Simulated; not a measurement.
# Mg2H6Os: a trial structure relaxed

Aim: relax Mg2H6Os from this start, structure listed in a database for this formula (Fm-3m, No. 225), and see where it ends.

Method: DFT r2SCAN, scalar-relativistic, plane waves, PAW.

## Step 1: The starting structure

Symmetry: Fm-3m, No. 225, cubic system. The conventional cell has a = 6.635 Å, b = 6.635 Å, c = 6.635 Å, α = 90.00°, β = 90.00°, γ = 90.00°. Mg (site symmetry -43m) is surrounded by 12 H at 2.35 Å. Around H (site symmetry 4mm) lie 1 Os at 1.68 Å and 4 Mg at 2.35 Å. Os (site symmetry m-3m) has 6 H at 1.68 Å in its first shell of neighbours.

Structure file:

```
Mg H Os
1.0
     0.00000    3.31764    3.31764
     3.31764    0.00000    3.31764
     3.31764    3.31764    0.00000
Mg H Os
2 6 1
Direct
  0.75000 0.75000 0.75000
  0.25000 0.25000 0.25000
  0.74616 0.74616 0.25384
  0.25384 0.74616 0.25384
  0.74616 0.25384 0.25384
  0.25384 0.25384 0.74616
  0.74616 0.25384 0.74616
  0.25384 0.74616 0.74616
  0.00000 0.00000 0.00000
```

## Step 2: A first look at the start

input.yaml

```yaml
crystal:
  lattice:
    - [0.0, 3.31763535, 3.31763535]
    - [3.31763535, 0.0, 3.31763535]
    - [3.31763535, 3.31763535, 0.0]
  atoms:
    - { symbol: Mg, position: [0.75, 0.75, 0.75] }
    - { symbol: Mg, position: [0.25, 0.25, 0.25] }
    - { symbol: H, position: [0.74616455, 0.74616455, 0.25383545] }
    - { symbol: H, position: [0.25383545, 0.74616455, 0.25383545] }
    - { symbol: H, position: [0.74616455, 0.25383545, 0.25383545] }
    - { symbol: H, position: [0.25383545, 0.25383545, 0.74616455] }
    - { symbol: H, position: [0.74616455, 0.25383545, 0.74616455] }
    - { symbol: H, position: [0.25383545, 0.74616455, 0.74616455] }
    - { symbol: Os, position: [0.0, 0.0, 0.0] }
basis:
  ecutwfc: 500
kpoints:
  mp_grid: { grid: [6, 6, 6] }
hamiltonian:
  xc: r2scan
scf:
  occupations: { method: gaussian, width: 0.1 }
  lower_state_search: "off"
output:
  forces: true
  stress: true
  eigenvalues: true
```

Run with:

```bash
dft run input.yaml --threads 1 --pin off --max-ram 2560MiB --backend cpu --events-out ev --progress --plain --runs-dir out
```

Standard output, cut to the lines that bear on the results:

```text
[...]
SCF converged after 8 iterations
Free energy (F): -15349.740674 eV
[...]
E sigma→0 (E₀):  -15349.740674 eV
Fermi energy:    8.953939 eV
[...]
--- Forces (eV/Å), atoms counted from 1 ---
  atom   1  Mg     0.00000000    -0.00000000     0.00000000
  atom   2  Mg     0.00000000    -0.00000000     0.00000000
  atom   3  H      0.00000000    -0.00000000     0.02202234
  atom   4  H      0.00000000    -0.02202234     0.00000000
  atom   5  H     -0.02202234    -0.00000000     0.00000000
  atom   6  H      0.00000000    -0.00000000    -0.02202234
  atom   7  H     -0.00000000     0.02202234    -0.00000000
  atom   8  H      0.02202234     0.00000000    -0.00000000
[...]
--- Stress (GPa, compression-positive) ---
        0.190316       0.000000      -0.000000
        0.000000       0.190316      -0.000000
       -0.000000       0.000000       0.190316
  P = ⅓ Tr σ = 0.1903 GPa (1.903 kbar)
--- Band table (eV; the first three rows and the last of 16) ---
[...]
```

It took 2.6 s on 1 thread of AMD EPYC 9R45 (Zen 5), shared host; peak memory 0.6 GiB.

From the probe: pressure 0.2 GPa, largest force 0.02 eV/Å, gap on this mesh 3.83 eV.

## Step 3: Full relaxation

input.yaml: that of step 2 with these lines changed.

```diff
@@ -22,4 +22,3 @@
 scf:
-  occupations: { method: gaussian, width: 0.1 }
-  lower_state_search: "off"
+  occupations: { method: gaussian, width: 0.02 }
 output:
@@ -28 +27,6 @@
   eigenvalues: true
+relax:
+  adjacent_minimum: "off"
+  f_tol: 0.01
+  max_steps: 80
+  cell: { stress_tol: 0.05 }
```

Run with:

```bash
dft run input.yaml --threads 1 --pin off --max-ram 2560MiB --backend cpu --events-out ev --progress --plain --runs-dir out
```

Standard output:

```text
Warning: RAYON_NUM_THREADS=1 ignored (pool sized by the plan → 1); use --threads N
Engine: dft, x86_64-unknown-linux-gnu
Pseudopotentials: kind: paw
Pseudopotential: Mg, paw, valence charge 10, recommended cutoff 500 eV (meta_gga), Mg.paw
Pseudopotential: H, paw, valence charge 1, recommended cutoff 500 eV (meta_gga), H.paw
Pseudopotential: Os, paw, valence charge 16, recommended cutoff 500 eV (meta_gga), Os.paw
Functional definition: r2SCAN
  parameter k0 = 0.174
  parameter k1 = 0.065
  parameter a1 = 4.9479
  exchange = r2scan_x(k0 = k0, k1 = k1, a1 = a1)
  correlation = r2scan_c
Crystal: 9 atoms, lattice volume = 73.032 Å³
Basis set: ecut = 500 eV, 1837 PW (Γ), exchange–correlation on 144×144×144 points (64 copies of the dense FFT grid, shifted against one another)
Bands: 30, of which v1, the nominal top of the filled ones, is band 21 counted from 1 (20 counted from 0)
Symmetry: 48 space group operations
Space group: Fm-3m (ITA 225), of the structure as read, at distance tolerance 4.2e-5 Å
k-points: 16 of 216
Non-local potential: Mg, projectors of the file, l = 0: 3, l = 1: 2, l = 2: 1
Non-local potential: H, projectors of the file, l = 0: 2, l = 1: 1
Non-local potential: Os, projectors of the file, l = 0: 3, l = 1: 2, l = 2: 2, l = 3: 1
PAW form: soft (Blöchl's): semilocal exchange-correlation on the pseudo side does not see the compensation charge
PAW frozen core: Mg, regenerated for the run's functional (the file was generated under x = pbe(κ = 0.804, μ = 0.2195149727645171), c = pbe(β = 0.06672455060314922))
PAW frozen core: Os, regenerated for the run's functional (the file was generated under x = pbe(κ = 0.804, μ = 0.2195149727645171), c = pbe(β = 0.06672455060314922))
PAW one-centre angular grid: Mg, 302 points (default); XC on 224 Gauss nodes
PAW one-centre angular grid: H, 302 points (default); XC on 160 Gauss nodes
PAW one-centre angular grid: Os, 590 points (default); XC on 160 Gauss nodes
Initial density: superposition of atomic densities (neutral atoms: chi_scale 0, normalization atom), corrected by the library's trained network
Initial wavefunctions: pseudopotential atomic-orbital guess
Functional: x = r2scan, c = r2scan; τ floored in thin density (d = 2e-4 eV/Å³)
SCF iter   1: F=—  HF=-15349.742383 eV  |F-HF|=—  |Δ(HF+E_count)|=         —  Δρ=1.31e-2  dr2=2.21e-1  dr2_τ=1.28e-1  ethr=1.77e-3  ⟨swp⟩=5.9  Hψ=2060  notcnv=0
preconditioner: auto → none  [insulator: Δε(μ)=3.838 eV  Ē_g=11.273 eV  σ=0.020 eV  W_gap=1.00  n_scr=14 (ndim 8)  ℏωp=18.4 eV  f_vac=0.004  D(μ)=0.00/eV (n_scr^D=0)  ε∞_Penn≈3.7]
SCF iter   2: F=—  HF=-15349.786119 eV  |F-HF|=—  |Δ(HF+E_count)|=   4.37e-2  Δρ=1.32e-2  dr2=2.28e-1  dr2_τ=4.96e-2  ethr=5.26e-4  ⟨swp⟩=2.4  Hψ=867  notcnv=0  defer=35
SCF iter   3: F=—  HF=-15349.740503 eV  |F-HF|=—  |Δ(HF+E_count)|=   4.56e-2  Δρ=3.47e-3  dr2=6.94e-3  dr2_τ=4.07e-4  ethr=5.26e-4  ⟨swp⟩=2.1  Hψ=676  notcnv=0  defer=35
SCF iter   4: F=—  HF=-15349.740814 eV  |F-HF|=—  |Δ(HF+E_count)|=   3.11e-4  Δρ=8.70e-4  dr2=6.79e-4  dr2_τ=4.38e-5  ethr=1.65e-5  ⟨swp⟩=2.0  Hψ=827  notcnv=0  defer=38
SCF iter   5: F=—  HF=-15349.740681 eV  |F-HF|=—  |Δ(HF+E_count)|=   1.33e-4  Δρ=3.17e-4  dr2=6.59e-5  dr2_τ=1.85e-6  ethr=1.62e-6  ⟨swp⟩=2.1  Hψ=511  notcnv=0  defer=38
SCF iter   6: F=—  HF=-15349.740675 eV  |F-HF|=—  |Δ(HF+E_count)|=   5.56e-6  Δρ=5.63e-5  dr2=8.85e-7  dr2_τ=1.30e-7  ethr=1.57e-7  ⟨swp⟩=2.3  Hψ=643  notcnv=0  defer=38
SCF iter   7: F=—  HF=-15349.740674 eV  |F-HF|=—  |Δ(HF+E_count)|=   9.08e-7  Δρ=2.16e-5  dr2=3.63e-7  dr2_τ=2.03e-8  ethr=2.38e-10  ⟨swp⟩=9.7  Hψ=2328  notcnv=0
SCF iter   8: F=-15349.740674 eV  HF=-15349.740674 eV  |F-HF|=2.93e-9  |Δ(HF+E_count)|=   2.18e-8  Δρ=6.71e-6  dr2=3.12e-8  dr2_τ=1.00e-9  ethr=2.38e-10  ⟨swp⟩=3.3  Hψ=1643  notcnv=0
SCF 1 converged in 8 iterations: F = -15349.740674 eV  dr2 = 3.12e-8
relax step   1: F+E_penalty+E_count = -15349.74067445 eV  Δ(F+E_penalty+E_count) = +0.000e0 eV  max|allowed force component| = 2.202e-2 eV/Å  Δτ_max = 0.0000 Å  P = +0.190 GPa  Ω = 73.032 Å³  (8 SCF iters, dr2 threshold 1.00e-7 eV, accepted)
Crystal: 9 atoms, lattice volume = 73.775 Å³
Basis set: ecut = 500 eV, 1893 PW (Γ), exchange–correlation on 144×144×144 points (64 copies of the dense FFT grid, shifted against one another)
Initial density: handed on by an earlier stage of this run
Initial wavefunctions: those handed on with the density
iter 1 solved again at ethr=2.97e-6 eV; its pass at ethr=3.10e-3 eV (dr2=1.25e-3 eV) is discarded
SCF iter   1: F=—  HF=-15349.736881 eV  |F-HF|=—  |Δ(HF+E_count)|=         —  Δρ=1.27e-3  dr2=1.23e-3  dr2_τ=2.25e-3  ethr=2.97e-6  ⟨swp⟩=2.0  Hψ=2268  notcnv=0
preconditioner: auto → none  [insulator: Δε(μ)=3.845 eV  Ē_g=11.177 eV  σ=0.020 eV  W_gap=1.00  n_scr=14 (ndim 8)  ℏωp=18.3 eV  f_vac=0.003  D(μ)=0.00/eV (n_scr^D=0)  ε∞_Penn≈3.7]
SCF iter   2: F=—  HF=-15349.739915 eV  |F-HF|=—  |Δ(HF+E_count)|=   3.03e-3  Δρ=9.88e-4  dr2=1.11e-3  dr2_τ=2.50e-4  ethr=2.94e-6  ⟨swp⟩=2.0  Hψ=912  notcnv=0
SCF iter   3: F=—  HF=-15349.739711 eV  |F-HF|=—  |Δ(HF+E_count)|=   2.04e-4  Δρ=5.23e-4  dr2=1.03e-4  dr2_τ=9.46e-6  ethr=2.63e-6  ⟨swp⟩=2.0  Hψ=557  notcnv=0
SCF iter   4: F=—  HF=-15349.739755 eV  |F-HF|=—  |Δ(HF+E_count)|=   4.46e-5  Δρ=1.13e-4  dr2=8.25e-6  dr2_τ=6.19e-7  ethr=2.46e-7  ⟨swp⟩=2.0  Hψ=579  notcnv=0
SCF iter   5: F=—  HF=-15349.739745 eV  |F-HF|=—  |Δ(HF+E_count)|=   1.06e-5  Δρ=6.17e-5  dr2=2.26e-6  dr2_τ=5.14e-8  ethr=1.96e-8  ⟨swp⟩=1.0  Hψ=480  notcnv=0
SCF iter   6: F=-15349.739744 eV  HF=-15349.739744 eV  |F-HF|=3.05e-9  |Δ(HF+E_count)|=   5.17e-7  Δρ=3.52e-6  dr2=8.10e-9  dr2_τ=3.92e-9  ethr=2.16e-10  ⟨swp⟩=3.1  Hψ=1790  notcnv=0
SCF 2 converged in 6 iterations: F = -15349.739744 eV  dr2 = 8.10e-9
relax step   2: F+E_penalty+E_count = -15349.73974427 eV  Δ(F+E_penalty+E_count) = +9.302e-4 eV  max|allowed force component| = 3.363e-2 eV/Å  Δτ_max = 0.0077 Å  P = -0.331 GPa  Ω = 73.775 Å³  energy of the carried Pulay correction = -3.202e-4 eV  (6 SCF iters, dr2 threshold 9.06e-8 eV, rejected (line search))
Crystal: 9 atoms, lattice volume = 73.312 Å³
iter 1 solved again at ethr=1.14e-6 eV; its pass at ethr=3.10e-3 eV (dr2=4.81e-4 eV) is discarded
SCF iter   1: F=—  HF=-15349.739826 eV  |F-HF|=—  |Δ(HF+E_count)|=         —  Δρ=7.90e-4  dr2=4.71e-4  dr2_τ=8.66e-4  ethr=1.14e-6  ⟨swp⟩=2.2  Hψ=2110  notcnv=0
preconditioner: auto → none  [insulator: Δε(μ)=3.821 eV  Ē_g=11.208 eV  σ=0.020 eV  W_gap=1.00  n_scr=14 (ndim 8)  ℏωp=18.4 eV  f_vac=0.002  D(μ)=0.00/eV (n_scr^D=0)  ε∞_Penn≈3.7]
SCF iter   2: F=—  HF=-15349.740980 eV  |F-HF|=—  |Δ(HF+E_count)|=   1.15e-3  Δρ=6.11e-4  dr2=4.22e-4  dr2_τ=9.49e-5  ethr=1.12e-6  ⟨swp⟩=2.0  Hψ=912  notcnv=0
SCF iter   3: F=—  HF=-15349.740902 eV  |F-HF|=—  |Δ(HF+E_count)|=   7.77e-5  Δρ=3.25e-4  dr2=3.92e-5  dr2_τ=3.61e-6  ethr=1.01e-6  ⟨swp⟩=2.0  Hψ=557  notcnv=0
SCF iter   4: F=—  HF=-15349.740918 eV  |F-HF|=—  |Δ(HF+E_count)|=   1.58e-5  Δρ=6.89e-5  dr2=2.94e-6  dr2_τ=2.51e-7  ethr=9.34e-8  ⟨swp⟩=2.0  Hψ=579  notcnv=0
SCF iter   5: F=—  HF=-15349.740912 eV  |F-HF|=—  |Δ(HF+E_count)|=   6.07e-6  Δρ=3.65e-5  dr2=7.63e-7  dr2_τ=1.88e-8  ethr=7.00e-9  ⟨swp⟩=1.0  Hψ=480  notcnv=0
SCF iter   6: F=—  HF=-15349.740912 eV  |F-HF|=—  |Δ(HF+E_count)|=   1.70e-7  Δρ=1.88e-6  dr2=2.48e-9  dr2_τ=1.19e-9  ethr=1.82e-9  ⟨swp⟩=2.0  Hψ=574  notcnv=0
SCF iter   7: F=—  HF=-15349.740912 eV  |F-HF|=—  |Δ(HF+E_count)|=  1.91e-10  Δρ=7.44e-7  dr2=2.75e-10  dr2_τ=3.70e-11  ethr=5.92e-12  ⟨swp⟩=2.0  Hψ=648  notcnv=0
SCF iter   8: F=-15349.740912 eV  HF=-15349.740912 eV  |F-HF|=0.00e0  |Δ(HF+E_count)|=  6.18e-11  Δρ=1.38e-7  dr2=8.81e-12  dr2_τ=3.24e-13  ethr=1.00e-12  ⟨swp⟩=4.0  Hψ=1356  notcnv=0
SCF 3 converged in 8 iterations: F = -15349.740912 eV  dr2 = 8.81e-12
relax step   3: F+E_penalty+E_count = -15349.74091202 eV  Δ(F+E_penalty+E_count) = -2.376e-4 eV  max|allowed force component| = 4.293e-4 eV/Å  Δτ_max = 0.0030 Å  P = -0.007 GPa  Ω = 73.312 Å³  energy of the carried Pulay correction = -1.210e-4 eV  (8 SCF iters, accepted)
Initial wavefunctions: pseudopotential atomic-orbital guess (no wavefunctions were taken with the density)
iter 1 solved again at ethr=5.90e-8 eV; its pass at ethr=3.10e-3 eV (dr2=2.48e-5 eV) is discarded
SCF iter   1: F=—  HF=-15349.740962 eV  |F-HF|=—  |Δ(HF+E_count)|=         —  Δρ=3.07e-6  dr2=7.55e-10  dr2_τ=7.18e-9  ethr=5.90e-8  ⟨swp⟩=4.3  Hψ=3444  notcnv=0
eigensolver tolerance schedule: the retry pair's looser diagonalisation over-reported the residual by 32851.21 of it (diagonalisation noise at 1.67 of the residual, at the tolerance the schedule requests for it); recorded, not acted on — ethr = c·dr2/N_el stays at c = 1.0e-1
preconditioner: auto → none  [insulator: Δε(μ)=3.830 eV  Ē_g=11.208 eV  σ=0.020 eV  W_gap=1.00  n_scr=14 (ndim 8)  ℏωp=18.4 eV  f_vac=0.003  D(μ)=0.00/eV (n_scr^D=0)  ε∞_Penn≈3.7]
SCF iter   2: F=—  HF=-15349.740962 eV  |F-HF|=—  |Δ(HF+E_count)|=   1.84e-7  Δρ=1.51e-6  dr2=1.72e-10  dr2_τ=2.24e-10  ethr=1.80e-12  ⟨swp⟩=3.0  Hψ=1046  notcnv=0
SCF iter   3: F=-15349.740962 eV  HF=-15349.740962 eV  |F-HF|=2.18e-11  |Δ(HF+E_count)|=  9.59e-10  Δρ=2.49e-7  dr2=7.71e-12  dr2_τ=8.20e-12  ethr=1.00e-12  ⟨swp⟩=5.1  Hψ=1693  notcnv=0
SCF 4 converged in 3 iterations: F = -15349.740962 eV  dr2 = 7.71e-12
relax step   4: F+E_penalty+E_count = -15349.74096218 eV  Δ(F+E_penalty+E_count) = -5.016e-5 eV  max|allowed force component| = 4.399e-4 eV/Å  Δτ_max = 0.0000 Å  P = -0.006 GPa  Ω = 73.312 Å³  stress off target by 5.73e-3 GPa  SCF on the basis re-selected at this cell (its energy is not comparable with the rows above)  (3 SCF iters)
basis re-selected at this cell: Δ(F+E_penalty+E_count) = -5.016e-5 eV, ΔP = +0.001 GPa vs the last step (what re-selecting the basis moved, of the pressure what is left beyond the Pulay correction that the steps carried, after the strain that the cell walked since its last selection, with what the two solves' SCF thresholds leave and, on support functions, any second-order correction that the steps lacked; it is no measure of the basis error at this ecutwfc). This SCF's stress stands 5.73e-3 GPa from its target on what of the cell is left free (relax.cell.stress_tol is 5.00e-2 GPa) and its largest allowed force component is 4.40e-4 eV/Å (relax.f_tol is 1.00e-2 eV/Å): within both
SCF converged after 3 iterations
Free energy (F): -15349.740962 eV
Harris-Foulkes:  -15349.740962 eV  (|F-HF|=2.18e-11)
Internal energy: -15349.740962 eV  (E = F + TS)
E sigma→0 (E₀):  -15349.740962 eV
Fermi energy:    8.909739 eV
--- Per-component energies (eV) ---
  E_band       = -1014.099784
  E_kinetic    = 800.856994
  E_local      = -4857.463230  (includes V_loc(G=0)·N_el)
  E_nonlocal   = 198.459688
  E_hartree    = 1800.809113
  E_xc         = -365.502445
  E_vxc        = -474.914924  (∫ρ·V_xc dr)
  E_paw        = -9636.287381  (= ΣΔE_a)
  E_vpaw       = -310.353270  (= ΣTr[D̂ρ^β])
  E_aug_tail   = -0.002737  (compensation charges beyond the density's cutoff)
  E_vtau       = 27.699471  (kinetic-family band-sum trace: ∫τ·v_τ [+ j·A + Jᵃ·Aᵃ] dr)
  E_ewald      = -3290.173535
  E_core_change = -0.437429  (= ΣΔE_core)
  E_smearing   = -0.000000  (= −TS)
  E_closure    = -0.000000  (closes the sum)
  Σ components = -15349.740962   (vs F -15349.740962, Δ=0.00e0)
--- Forces (eV/Å), atoms counted from 1 ---
  atom   1  Mg    -0.00000000    -0.00000000    -0.00000000
  atom   2  Mg     0.00000000     0.00000000     0.00000000
  atom   3  H     -0.00000000    -0.00000000     0.00043986
  atom   4  H      0.00000000    -0.00043986    -0.00000000
  atom   5  H     -0.00043986     0.00000000     0.00000000
  atom   6  H      0.00000000     0.00000000    -0.00043986
  atom   7  H     -0.00000000     0.00043986    -0.00000000
  atom   8  H      0.00043986     0.00000000    -0.00000000
  atom   9  Os     0.00000000     0.00000000     0.00000000
  max |Σ_I F_I| component: 4.88e-19 eV/Å
--- Stress (GPa, compression-positive) ---
       -0.005730       0.000000       0.000000
        0.000000      -0.005730      -0.000000
        0.000000       0.000000      -0.005730
  P = ⅓ Tr σ = -0.0057 GPa (-0.057 kbar)
--- Band table (eV; the first three rows and the last of 16) ---
  k-point 0: bands = ["-78.5225", "-70.2628", "-70.2614", "-37.4443", "-37.4443", "-37.4443", "-35.3665", "-35.3665", "-35.3665", "-35.3566", "-35.3566", "-35.3566", "-2.1207", "2.8931", "2.8931", "5.4457", "5.4457", "5.4457", "5.8977", "5.8977", "5.8977", "13.5912", "14.4549", "14.6697", "14.6697", "14.6697", "14.9726", "14.9726", "14.9726", "15.9353"]
  k-point 1: bands = ["-78.5225", "-70.2627", "-70.2615", "-37.4446", "-37.4445", "-37.4445", "-35.3658", "-35.3658", "-35.3655", "-35.3579", "-35.3572", "-35.3572", "-1.8295", "2.7531", "2.7531", "4.2789", "5.4496", "5.4496", "6.1936", "6.2254", "6.2254", "13.1019", "13.7478", "13.7478", "14.2857", "14.6214", "15.0148", "15.0148", "16.3929", "17.1826"]
  k-point 2: bands = ["-78.5225", "-70.2625", "-70.2618", "-37.4452", "-37.4448", "-37.4448", "-35.3640", "-35.3640", "-35.3634", "-35.3604", "-35.3588", "-35.3588", "-1.0036", "2.4818", "2.5064", "2.5064", "5.7129", "5.7129", "6.2432", "6.5541", "6.5541", "11.7897", "13.1601", "13.1601", "14.2611", "14.8456", "14.8456", "16.5976", "18.7196", "18.7196"]
  k-point 15: bands = ["-78.5224", "-70.2622", "-70.2620", "-37.4460", "-37.4456", "-37.4449", "-35.3685", "-35.3653", "-35.3630", "-35.3591", "-35.3569", "-35.3564", "0.4112", "1.4011", "2.7878", "2.9378", "3.4752", "4.8656", "6.0088", "6.7732", "6.9945", "11.5747", "13.5055", "14.1009", "14.3508", "16.2142", "16.4603", "16.6345", "18.4275", "18.8479"]
--- Relaxed structure (3 steps of the walk, 2 accepted, 1 SCFs on fresh bases) ---
  F+E_penalty+E_count = -15349.74096218 eV   max|allowed force component| = 4.399e-4 eV/Å   (the final SCF, on the basis selected at the relaxed cell)
  cell:  # Å, volume = 73.3122 Å³
    - [-3.1846075205597433e-35, 3.3218651421524923, 3.3218651421524923]
    - [3.3218651421524923, -2.0898986853673316e-35, 3.3218651421524923]
    - [3.3218651421524923, 3.3218651421524923, -1.9903797003498395e-36]
  atoms:
    - { symbol: Mg, position: [0.75, 0.75, 0.75] }
    - { symbol: Mg, position: [0.24999999999999997, 0.24999999999999997, 0.24999999999999997] }
    - { symbol: H, position: [0.7466108978851265, 0.7466108978851265, 0.2533891021148734] }
    - { symbol: H, position: [0.25338910211487353, 0.7466108978851264, 0.2533891021148736] }
    - { symbol: H, position: [0.7466108978851264, 0.25338910211487353, 0.2533891021148736] }
    - { symbol: H, position: [0.25338910211487353, 0.25338910211487353, 0.7466108978851264] }
    - { symbol: H, position: [0.7466108978851265, 0.2533891021148734, 0.7466108978851265] }
    - { symbol: H, position: [0.2533891021148734, 0.7466108978851265, 0.7466108978851265] }
    - { symbol: Os, position: [5.083550585977536e-20, 2.1786645368475162e-20, -5.083550585977536e-20] }
```

Run time: 8.3 s. Hardware: 1 thread of AMD EPYC 9R45 (Zen 5), shared host; peak memory 0.62 GiB.

Step by step:

| step | energy from step 1 (eV/cell) | largest force component (eV/Å) | pressure (GPa) | volume (Å³) |
| --- | --- | --- | --- | --- |
| 1 | 0.0000 | 0.0220 | 0.19 | 73.03 |
| 2 | 0.0009 | 0.0336 | -0.33 | 73.78 |
| 3 | -0.0002 | 0.0004 | -0.01 | 73.31 |
| 4 | -0.0003 | 0.0004 | -0.01 | 73.31 |

Step 1 is the start. Step 4 repeats the geometry before it on a plane-wave basis chosen anew for that cell, so its energy need not be comparable with the rows above. Step 2 was tried and not accepted.

Lengths and angles in the start's conventional setting:

|  | before | after | change |
| --- | --- | --- | --- |
| a (Å) | 6.635 | 6.644 | +0.1 % |
| b (Å) | 6.635 | 6.644 | +0.1 % |
| c (Å) | 6.635 | 6.644 | +0.1 % |
| volume (Å³/atom) | 8.11 | 8.15 | +0.4 % |
| shortest distance (Å) | 1.684 | 1.683 | 0.0 % |
| space group (0.01 Å) | Fm-3m | Fm-3m | same |

The run keeps the 48 symmetry operations of the start, so it could not have lowered the symmetry.

(Part 1 of 2 ends here.)
